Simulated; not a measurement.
# SnH2I2: one molecule under many settings

How do the results and run time of SnH2I2 respond when the settings are drawn wide?

The runs use an electronic-structure code, Gaussian basis; the settings change from run to run.

## (1) The molecule

An earlier PBE0-D4 in a triple-zeta def2 set relaxation fixed the geometry. I, Sn take a core potential in def2 sets; no spin-orbit term is included.

SMILES `[I][SnH2][I]`, 5 atoms, charge 0, spin multiplicity 1.

Atoms are counted from 1 here; the program's logs count them from 0.

Bond lengths: I1–Sn2 2.672 Å, Sn2–I3 2.672 Å, Sn2–H4 1.700 Å, Sn2–H5 1.700 Å. Angles: I1–Sn2–I3 108.7°, I1–Sn2–H4 108.2°, I1–Sn2–H5 108.2°, I3–Sn2–H4 108.2°, I3–Sn2–H5 108.2°, H4–Sn2–H5 115.1°.

## (2) wB97/def2-TZVPD

This run has a grid of angular degree 23, high accuracy.

File in.yaml:

```yaml
crystal:
  periodic: [false, false, false]
  atoms:
    - {symbol: I, position_ang: [-2.340672, 0.866235, 0.311916]}
    - {symbol: Sn, position_ang: [0.119576, -0.017468, -0.241723]}
    - {symbol: I, position_ang: [1.256371, -0.867852, 2.022080]}
    - {symbol: H, position_ang: [-0.017101, -1.342532, -1.297645]}
    - {symbol: H, position_ang: [1.031625, 1.288017, -0.836130]}
basis:
  gaussian: {orbitals: def2-TZVPD, final_grid: {core_spheres: 8, valence_spheres: 7, degree: 23}}
hamiltonian: {xc: {name: wB97}}
accuracy: high
```

Command:

```sh
$ dft run in.yaml --threads 4 --pin off --events-out ev --progress --plain --max-ram 10444MiB
```

The program printed:

```text
Functional definition: wB97
  name "wB97"
  cite "Chai & Head-Gordon, J. Chem. Phys. 128, 084106 (2008) doi:10.1063/1.2834918"
  cite "Becke, J. Chem. Phys. 107, 8554 (1997) doi:10.1063/1.475007"
  parameter omega = 0.4/bohr
  parameter cx1 = 1.13116
  parameter cx2 = -2.74915
  parameter cx3 = 12.0900
  parameter cx4 = -5.71642
  parameter css1 = -2.55352
  parameter css2 = 11.8926
  parameter css3 = -26.9452
  parameter css4 = 17.0927
  parameter cos1 = 3.99051
  parameter cos2 = -17.0066
  parameter cos3 = 1.07292
  parameter cos4 = 8.88211
  # The coefficients of nought are those of the uniform gas.
  exchange = spin_sum(e_x_unif_sr(omega)*poly(b97_u_x, 1, cx1, cx2, cx3, cx4)) + exact_x_lr(omega)
  correlation = spin_sum(e_c_pw_same_spin*poly(b97_u_same, 1, css1, css2, css3, css4))
      + integral(e_c_pw_opposite_spin*poly(b97_u_opposite, 1, cos1, cos2, cos3, cos4))
3459 factors; integrals over basis functions are off by at most 4.1e-9 eV
972 factors; integrals over basis functions are off by at most 2.9e-9 eV
mean field evaluation 1: about -22070.7911 eV, gradient 1.7e1 eV
mean field evaluation 2: about -22071.2501 eV, gradient 1.6e1 eV
mean field evaluation 4: about -22071.7243 eV, gradient 7.8e-1 eV
mean field evaluation 8: about -22071.7343 eV, gradient 7.0e-2 eV
mean field evaluation 16: about -22071.7344 eV, gradient 5.2e-5 eV
mean field -22071.73438988 eV, -811.1212780693 hartree, gradient 3.1e-8 eV, S^2 0.000000; 0 other end points of the search recorded, 0 dependent functions left out
reference -22071.73438835 eV, -811.1212780131 hartree; 37, 37 occupied and 155, 155 virtual orbitals, 3459 factors
Total energy: -22071.73438835 eV, -811.1212780131 hartree
```

Wall time 5.5 s (4 threads of Intel Xeon 6975P-C, shared host); peak memory 1.2 GiB.

## (3) B97M-V/def2-TZVPP

Edit in.yaml of step 2 so:

```diff
@@ -9,4 +9,4 @@
 basis:
-  gaussian: {orbitals: def2-TZVPD, final_grid: {core_spheres: 8, valence_spheres: 7, degree: 23}}
-hamiltonian: {xc: {name: wB97}}
-accuracy: high
+  gaussian: {orbitals: def2-TZVPP}
+hamiltonian: {xc: {name: B97M-V}}
+output: {forces: true}
```

Same command.

The program printed, shortened:

```text
Functional definition: B97M-V
  name "B97M-V"
  cite "Mardirossian & Head-Gordon, J. Chem. Phys. 142, 074111 (2015) doi:10.1063/1.4907719"
  cite "Becke, J. Chem. Phys. 107, 8554 (1997) doi:10.1063/1.475007"
  cite "Vydrov & Van Voorhis, J. Chem. Phys. 133, 244103 (2010) doi:10.1063/1.3521275"
  # Of w^i u^j: cxij and so on, Table III.
[...]
  gx(w, u) = cx00 + cx01*u + cx02*u^2 + (cx10 + cx11*u)*w
  gss(w, u) = css00 + css02*u^2 + css10*w + (css32*w^3 + css42*w^4)*u^2
  gos(w, u) = cos00 + cos01*u + cos03*u^3 + cos10*w + cos32*w^3*u^2
[...]
      + integral(e_c_pw_mod_opposite_spin*gos(b97_w_opposite, b97_u_opposite)) + vv10(b, c)
1240 factors; their error is unknown
[...]
mean field -22067.61873611 eV, -810.9700305828 hartree, gradient 2.1e-5 eV, S^2 0.000000; 0 other end points of the search recorded, 0 dependent functions left out
[...]
reference -22067.61879476 eV, -810.9700327381 hartree; 37, 37 occupied and 141, 141 virtual orbitals, 1240 factors
Total energy: -22067.61879476 eV, -810.9700327381 hartree
Atom 0 at    -2.340672     0.866235     0.311916 Å, force    -0.152764     0.057334     0.020345 eV/Å
Atom 1 at     0.119576    -0.017468    -0.241723 Å, force    -0.011546     0.000239     0.024874 eV/Å
Atom 2 at     1.256371    -0.867852     2.022080 Å, force     0.081356    -0.055559     0.131801 eV/Å
Atom 3 at    -0.017101    -1.342532    -1.297645 Å, force     0.007946    -0.085113    -0.103266 eV/Å
Atom 4 at     1.031625     1.288017    -0.836130 Å, force     0.075008     0.083099    -0.073754 eV/Å
Dipole moment:     0.123056    -0.003078    -0.262083 e Å
```

Run time: 3.2 s. Hardware: 4 threads of Intel Xeon 6975P-C, shared host.

Largest force 0.165 eV/Å, dipole 1.39 D.

## (4) B2PLYP/def2-SVP

Options: coordinates scaled by 1.05, high accuracy.

File in.yaml:

```yaml
crystal:
  periodic: [false, false, false]
  atoms:
    - {symbol: I, position_ang: [-2.457705, 0.909547, 0.327512]}
    - {symbol: Sn, position_ang: [0.125555, -0.018342, -0.253809]}
    - {symbol: I, position_ang: [1.319190, -0.911244, 2.123184]}
    - {symbol: H, position_ang: [-0.017956, -1.409659, -1.362527]}
    - {symbol: H, position_ang: [1.083207, 1.352418, -0.877937]}
basis:
  gaussian: {orbitals: def2-SVP}
hamiltonian: {xc: {name: B2PLYP}}
accuracy: high
output: {forces: true}
```

The command is unchanged.

The program printed, shortened:

```text
Functional definition: B2PLYP
  name "B2PLYP"
  cite "Grimme, J. Chem. Phys. 124, 034108 (2006) doi:10.1063/1.2148954"
  cite "Becke, Phys. Rev. A 38, 3098 (1988) doi:10.1103/PhysRevA.38.3098"
  cite "Lee, Yang & Parr, Phys. Rev. B 37, 785 (1988) doi:10.1103/PhysRevB.37.785"
[...]
2157 factors; integrals over basis functions are off by at most 8.0e-9 eV
[...]
mean field -22041.33241881 eV, -810.0040262395 hartree, gradient 5.5e-8 eV, S^2 0.000000; 0 other end points of the search recorded, 0 dependent functions left out
12 core orbitals not correlated: weight in the atoms' cores, before any rotation towards them, 1.000 or more for the frozen orbitals, at most 0.000 for the correlated occupied ones
reference -22041.33244353 eV, -810.0040271479 hartree; 25, 25 occupied and 51, 51 virtual orbitals, 2157 factors
second order -11.68250744 eV of doubles, -0.00000000 eV of singles
[...]
Total energy: -22044.48672054 eV, -810.1199446900 hartree
Atom 0 at    -2.457705     0.909547     0.327512 Å, force     0.779743    -0.277897    -0.187897 eV/Å
Atom 1 at     0.125555    -0.018342    -0.253809 Å, force     0.009155    -0.000322    -0.018967 eV/Å
Atom 2 at     1.319190    -0.911244     2.123184 Å, force    -0.350763     0.267083    -0.725260 eV/Å
Atom 3 at    -0.017956    -1.409659    -1.362527 Å, force     0.079473     0.754403     0.597441 eV/Å
Atom 4 at     1.083207     1.352418    -0.877937 Å, force    -0.517608    -0.743266     0.334683 eV/Å
Dipole moment:     0.183982    -0.004611    -0.391792 e Å
```

Run time: 6.5 s. Hardware: 4 threads of Intel Xeon 6975P-C, shared host.

Largest force 0.966 eV/Å, dipole 2.08 D.

## (5) wB97X/ANO-RCC-VTZP

Set apart from the defaults: charge +1, multiplicity 2, coordinates scaled by 0.96, finite nuclei.

File in.yaml:

```yaml
crystal:
  periodic: [false, false, false]
  atoms:
    - {symbol: I, position_ang: [-2.247045, 0.831586, 0.299440]}
    - {symbol: Sn, position_ang: [0.114793, -0.016770, -0.232054]}
    - {symbol: I, position_ang: [1.206116, -0.833138, 1.941197]}
    - {symbol: H, position_ang: [-0.016417, -1.288831, -1.245739]}
    - {symbol: H, position_ang: [0.990360, 1.236496, -0.802685]}
basis:
  gaussian: {orbitals: ANO-RCC-VTZP, nuclear_model: gaussian}
total_charge: 1
magnetization: {spin_polarized: true, initial_magnetization: 1}
hamiltonian: {xc: {name: wB97X}}
output: {forces: true}
```

The command is unchanged.

The program printed, shortened:

```text
Functional definition: wB97X
  name "wB97X"
  cite "Chai & Head-Gordon, J. Chem. Phys. 128, 084106 (2008) doi:10.1063/1.2834918"
  cite "Becke, J. Chem. Phys. 107, 8554 (1997) doi:10.1063/1.475007"
[...]
  # The coefficients of nought are those of the uniform gas.
[...]
      + exact_x_lr(omega)
[...]
      + integral(e_c_pw_opposite_spin*poly(b97_u_opposite, 1, cos1, cos2, cos3, cos4))
1857 factors; integrals over basis functions are off by at most 7.2e-4 eV
331 factors; integrals over basis functions are off by at most 6.8e-6 eV
[...]
mean field -555351.82294378 eV, -20408.8030621982 hartree, gradient 2.9e-6 eV, S^2 0.771657; 6 other end points of the search recorded, 0 dependent functions left out
[...]
reference -555351.82287300 eV, -20408.8030595973 hartree; 79, 78 occupied and 153, 154 virtual orbitals, 1857 factors
Total energy: -555351.82287300 eV, -20408.8030595973 hartree
Relativity: scalar
Atom 0 at    -2.247045     0.831586     0.299440 Å, force    -1.498055     0.448110     0.849979 eV/Å
Atom 1 at     0.114793    -0.016770    -0.232054 Å, force     0.854823    -0.021148    -1.821923 eV/Å
Atom 2 at     1.206116    -0.833138     1.941197 Å, force     0.298795    -0.418239     1.704910 eV/Å
Atom 3 at    -0.016417    -1.288831    -1.245739 Å, force    -0.153221    -0.820667    -0.509699 eV/Å
Atom 4 at     0.990360     1.236496    -0.802685 Å, force     0.497658     0.811944    -0.223266 eV/Å
Dipole moment:     0.067485    -0.001871    -0.142685 e Å
```

Run time: 3.1 min. Hardware: 4 threads of Intel Xeon 6975P-C, shared host; peak memory 2.6 GiB.

Largest force 2.013 eV/Å, ⟨S²⟩ 0.772.

## (6) B97M-V/def2-mTZVP

File in.yaml:

```yaml
crystal:
  periodic: [false, false, false]
  atoms:
    - {symbol: I, position_ang: [-2.340672, 0.866235, 0.311916]}
    - {symbol: Sn, position_ang: [0.119576, -0.017468, -0.241723]}
    - {symbol: I, position_ang: [1.256371, -0.867852, 2.022080]}
    - {symbol: H, position_ang: [-0.017101, -1.342532, -1.297645]}
    - {symbol: H, position_ang: [1.031625, 1.288017, -0.836130]}
basis:
  gaussian: {orbitals: def2-mTZVP}
hamiltonian: {xc: {name: B97M-V}}
```

The command is unchanged.

The program printed, shortened:

```text
Functional definition: B97M-V
  name "B97M-V"
  cite "Mardirossian & Head-Gordon, J. Chem. Phys. 142, 074111 (2015) doi:10.1063/1.4907719"
  cite "Becke, J. Chem. Phys. 107, 8554 (1997) doi:10.1063/1.475007"
  cite "Vydrov & Van Voorhis, J. Chem. Phys. 133, 244103 (2010) doi:10.1063/1.3521275"
  # Of w^i u^j: cxij and so on, Table III.
[...]
  gx(w, u) = cx00 + cx01*u + cx02*u^2 + (cx10 + cx11*u)*w
  gss(w, u) = css00 + css02*u^2 + css10*w + (css32*w^3 + css42*w^4)*u^2
  gos(w, u) = cos00 + cos01*u + cos03*u^3 + cos10*w + cos32*w^3*u^2
[...]
      + integral(e_c_pw_mod_opposite_spin*gos(b97_w_opposite, b97_u_opposite)) + vv10(b, c)
1091 factors; their error is unknown
[...]
mean field -22063.09300978 eV, -810.8037132078 hartree, gradient 4.9e-5 eV, S^2 0.000000; 0 other end points of the search recorded, 0 dependent functions left out
reference -22063.09306932 eV, -810.8037153961 hartree; 37, 37 occupied and 77, 77 virtual orbitals, 1091 factors
Total energy: -22063.09306932 eV, -810.8037153961 hartree
```

Wall time 2.2 s (4 threads of Intel Xeon 6975P-C, shared host).

## (7) wB97X/def2-TZVPP

Options: atoms shaken by 0.15 Å, the search for lower states set to full.

File in.yaml:

```yaml
crystal:
  periodic: [false, false, false]
  atoms:
    - {symbol: I, position_ang: [-2.406399, 0.808379, 0.214436]}
    - {symbol: Sn, position_ang: [-0.094217, -0.075961, -0.227512]}
    - {symbol: I, position_ang: [1.180088, -0.662865, 2.040237]}
    - {symbol: H, position_ang: [-0.122380, -1.418205, -1.191458]}
    - {symbol: H, position_ang: [1.061825, 1.417484, -0.918176]}
basis:
  gaussian: {orbitals: def2-TZVPP}
hamiltonian: {xc: {name: wB97X}}
scf: {lower_state_search: full}
output: {forces: true}
```

Same command.

The program printed, shortened:

```text
Functional definition: wB97X
  name "wB97X"
  cite "Chai & Head-Gordon, J. Chem. Phys. 128, 084106 (2008) doi:10.1063/1.2834918"
  cite "Becke, J. Chem. Phys. 107, 8554 (1997) doi:10.1063/1.475007"
[...]
  # The coefficients of nought are those of the uniform gas.
[...]
      + exact_x_lr(omega)
[...]
      + integral(e_c_pw_opposite_spin*poly(b97_u_opposite, 1, cos1, cos2, cos3, cos4))
1328 factors; their error is unknown
267 factors; integrals over basis functions are off by at most 4.8e-5 eV
[...]
mean field -22071.47266849 eV, -811.1116599857 hartree, gradient 3.0e-5 eV, S^2 0.000000; 0 other end points of the search recorded, 0 dependent functions left out
[...]
reference -22071.47263544 eV, -811.1116587710 hartree; 37, 37 occupied and 141, 141 virtual orbitals, 1328 factors
Total energy: -22071.47263544 eV, -811.1116587710 hartree
Atom 0 at    -2.406399     0.808379     0.214436 Å, force    -1.883747     0.687461     0.360764 eV/Å
Atom 1 at    -0.094217    -0.075961    -0.227512 Å, force     3.430610     1.848852    -0.760781 eV/Å
Atom 2 at     1.180088    -0.662865     2.040237 Å, force    -0.024989    -0.115276     0.143300 eV/Å
Atom 3 at    -0.122380    -1.418205    -1.191458 Å, force    -0.005957    -0.530402    -0.437690 eV/Å
Atom 4 at     1.061825     1.417484    -0.918176 Å, force    -1.515916    -1.890636     0.694406 eV/Å
Dipole moment:    -0.130311    -0.072519    -0.266921 e Å
```

It took 3.9 s on 4 threads of Intel Xeon 6975P-C, shared host; peak memory 0.63 GiB.

Largest force 3.971 eV/Å, dipole 1.47 D.

## (8) PBE-QIDH/def2-TZVP

Options: multiplicity 3.

File in.yaml:

```yaml
crystal:
  periodic: [false, false, false]
  atoms:
    - {symbol: I, position_ang: [-2.340672, 0.866235, 0.311916]}
    - {symbol: Sn, position_ang: [0.119576, -0.017468, -0.241723]}
    - {symbol: I, position_ang: [1.256371, -0.867852, 2.022080]}
    - {symbol: H, position_ang: [-0.017101, -1.342532, -1.297645]}
    - {symbol: H, position_ang: [1.031625, 1.288017, -0.836130]}
basis:
  gaussian: {orbitals: def2-TZVP}
magnetization: {spin_polarized: true, initial_magnetization: 2}
hamiltonian: {xc: {name: PBE-QIDH}}
output: {forces: true}
```

The command is unchanged.

The program printed, shortened:

```text
Functional definition: PBE-QIDH
  name "PBE-QIDH"
  cite "Brémond, Sancho-García, Pérez-Jiménez & Adamo, J. Chem. Phys. 141, 031101 (2014) doi:10.1063/1.4890314"
  cite "Perdew, Burke & Ernzerhof, Phys. Rev. Lett. 77, 3865 (1996) doi:10.1103/PhysRevLett.77.3865"
[...]
1540 factors; integrals over basis functions are off by at most 6.5e-4 eV
[...]
mean field -22038.12561466 eV, -809.8861783608 hartree, gradient 2.5e-6 eV, S^2 2.015192; 6 other end points of the search recorded, 0 dependent functions left out
12 core orbitals not correlated: weight in the atoms' cores, before any rotation towards them, 1.000 or more for the frozen orbitals, at most 0.000 for the correlated occupied ones
reference -22038.12562840 eV, -809.8861788657 hartree; 26, 24 occupied and 124, 126 virtual orbitals, 1540 factors
second order -38.92631650 eV of doubles, -0.00000000 eV of singles
[...]
Total energy: -22051.10106723 eV, -810.3630174477 hartree
Atom 0 at    -2.340672     0.866235     0.311916 Å, force    -1.079312     0.409211     0.120161 eV/Å
Atom 1 at     0.119576    -0.017468    -0.241723 Å, force    -0.859827     0.751896    -2.331822 eV/Å
Atom 2 at     1.256371    -0.867852     2.022080 Å, force     1.655074    -1.210919     3.141073 eV/Å
Atom 3 at    -0.017101    -1.342532    -1.297645 Å, force     0.121709    -0.026073    -0.473650 eV/Å
Atom 4 at     1.031625     1.288017    -0.836130 Å, force     0.162356     0.075884    -0.455762 eV/Å
Dipole moment:     0.605326    -0.287184     0.261375 e Å
```

Wall time 20 s (4 threads of Intel Xeon 6975P-C, shared host); peak memory 1 GiB.

Largest force 3.751 eV/Å, dipole 3.45 D, ⟨S²⟩ 2.015.

## (9) B97/STO-3G

Options: charge +1, multiplicity 2, high accuracy.

Edit in.yaml of step 8 so:

```diff
@@ -9,5 +9,7 @@
 basis:
-  gaussian: {orbitals: def2-TZVP}
-magnetization: {spin_polarized: true, initial_magnetization: 2}
-hamiltonian: {xc: {name: PBE-QIDH}}
+  gaussian: {orbitals: STO-3G}
+total_charge: 1
+magnetization: {spin_polarized: true, initial_magnetization: 1}
+hamiltonian: {xc: {name: B97}}
+accuracy: high
 output: {forces: true}
```

The command is unchanged.

The program printed, shortened:

```text
Functional definition: B97
  name "B97"
  cite "Becke, J. Chem. Phys. 107, 8554 (1997) doi:10.1063/1.475007"
[...]
      + integral(e_c_pw_opposite_spin*poly(b97_u_opposite, cos0, cos1, cos2))
1271 factors; integrals over basis functions are off by at most 5.7e-9 eV
[...]
mean field -535293.36794061 eV, -19671.6684369411 hartree, gradient 7.0e-8 eV, S^2 0.750802; 12 other end points of the search recorded, 0 dependent functions left out
[...]
reference -535293.36794203 eV, -19671.6684369932 hartree; 79, 78 occupied and 4, 5 virtual orbitals, 1271 factors
Total energy: -535293.36794203 eV, -19671.6684369932 hartree
Atom 0 at    -2.340672     0.866235     0.311916 Å, force    -0.832286     0.309485     0.127248 eV/Å
Atom 1 at     0.119576    -0.017468    -0.241723 Å, force     0.852494    -0.021500    -1.814626 eV/Å
Atom 2 at     1.256371    -0.867852     2.022080 Å, force     0.430731    -0.299431     0.727922 eV/Å
Atom 3 at    -0.017101    -1.342532    -1.297645 Å, force     0.032156     0.651931     0.593102 eV/Å
Atom 4 at     1.031625     1.288017    -0.836130 Å, force    -0.483096    -0.640485     0.366354 eV/Å
Dipole moment:     0.190162    -0.004791    -0.404807 e Å
```

Wall time 50 s (4 threads of Intel Xeon 6975P-C, shared host); peak memory 1.3 GiB.

Largest force 2.005 eV/Å, ⟨S²⟩ 0.751.

## (10) SPW92/def2-SVPD

Set apart from the defaults: multiplicity 3, atoms shaken by 0.15 Å.

File in.yaml:

```yaml
crystal:
  periodic: [false, false, false]
  atoms:
    - {symbol: I, position_ang: [-2.375109, 0.853642, 0.598320]}
    - {symbol: Sn, position_ang: [-0.049604, -0.022294, -0.218466]}
    - {symbol: I, position_ang: [1.178916, -0.848956, 1.852966]}
    - {symbol: H, position_ang: [-0.045508, -1.285900, -1.398762]}
    - {symbol: H, position_ang: [0.805266, 1.232751, -0.811741]}
basis:
  gaussian: {orbitals: def2-SVPD}
magnetization: {spin_polarized: true, initial_magnetization: 2}
hamiltonian: {xc: {name: SPW92}}
```

The command is unchanged.

The program printed, shortened:

```text
Functional definition: SPW92
  name "SPW92"
  cite "Dirac, Proc. Camb. Phil. Soc. 26, 376 (1930) doi:10.1017/S0305004100016108"
  cite "Slater, Phys. Rev. 81, 385 (1951) doi:10.1103/PhysRev.81.385"
  cite "Perdew & Wang, Phys. Rev. B 45, 13244 (1992) doi:10.1103/PhysRevB.45.13244"
[...]
1243 factors; their error is unknown
[...]
mean field -22031.12398169 eV, -809.6288730949 hartree, gradient 5.1e-6 eV, S^2 2.001740; 8 other end points of the search recorded, 0 dependent functions left out
reference -22031.12404098 eV, -809.6288752738 hartree; 38, 36 occupied and 80, 82 virtual orbitals, 1243 factors
Total energy: -22031.12404098 eV, -809.6288752738 hartree
```

It took 4.1 s on 4 threads of Intel Xeon 6975P-C, shared host.

⟨S²⟩ 2.002.

## (11) The runs in one table

| level | charge | multiplicity | geometry | functions | energy (eV) | time |
| --- | --- | --- | --- | --- | --- | --- |
| wB97/def2-TZVPD | 0 | 1 | relaxed | 192 | -22071.734 | 5.5 s |
| B97M-V/def2-TZVPP | 0 | 1 | relaxed | 178 | -22067.619 | 3.2 s |
| B2PLYP/def2-SVP | 0 | 1 | scaled | 88 | -22044.487 | 6.5 s |
| wB97X/ANO-RCC-VTZP | 1 | 2 | scaled | 232 | -555351.823 | 3.1 min |
| B97M-V/def2-mTZVP | 0 | 1 | relaxed | 114 | -22063.093 | 2.2 s |
| wB97X/def2-TZVPP | 0 | 1 | shaken | 178 | -22071.473 | 3.9 s |
| PBE-QIDH/def2-TZVP | 0 | 3 | relaxed | 162 | -22051.101 | 20 s |
| B97/STO-3G | 1 | 2 | relaxed | 83 | -535293.368 | 50 s |
| SPW92/def2-SVPD | 0 | 3 | shaken | 118 | -22031.124 | 4.1 s |

## (12) Summary of results

```
                                         quantity                        value
                                             runs                            9
                                         quickest     B97M-V/def2-mTZVP, 2.2 s
                                          slowest  wB97X/ANO-RCC-VTZP, 3.1 min
spread of total energies, same state and geometry                       8.6 eV
```

wB97X/ANO-RCC-VTZP took 84 times as long as B97M-V/def2-mTZVP. The jobs differ in tasks and options as well as level. Total energies at one charge and spin differ by 9 eV between levels, so only differences within one level mean anything. At the PBE0-D4/def2-TZVP geometry and in the same state, the sound runs without point charges leave forces up to 0.16 eV/Å (B97M-V/def2-TZVPP), against 4.0 eV/Å where the atoms were moved.
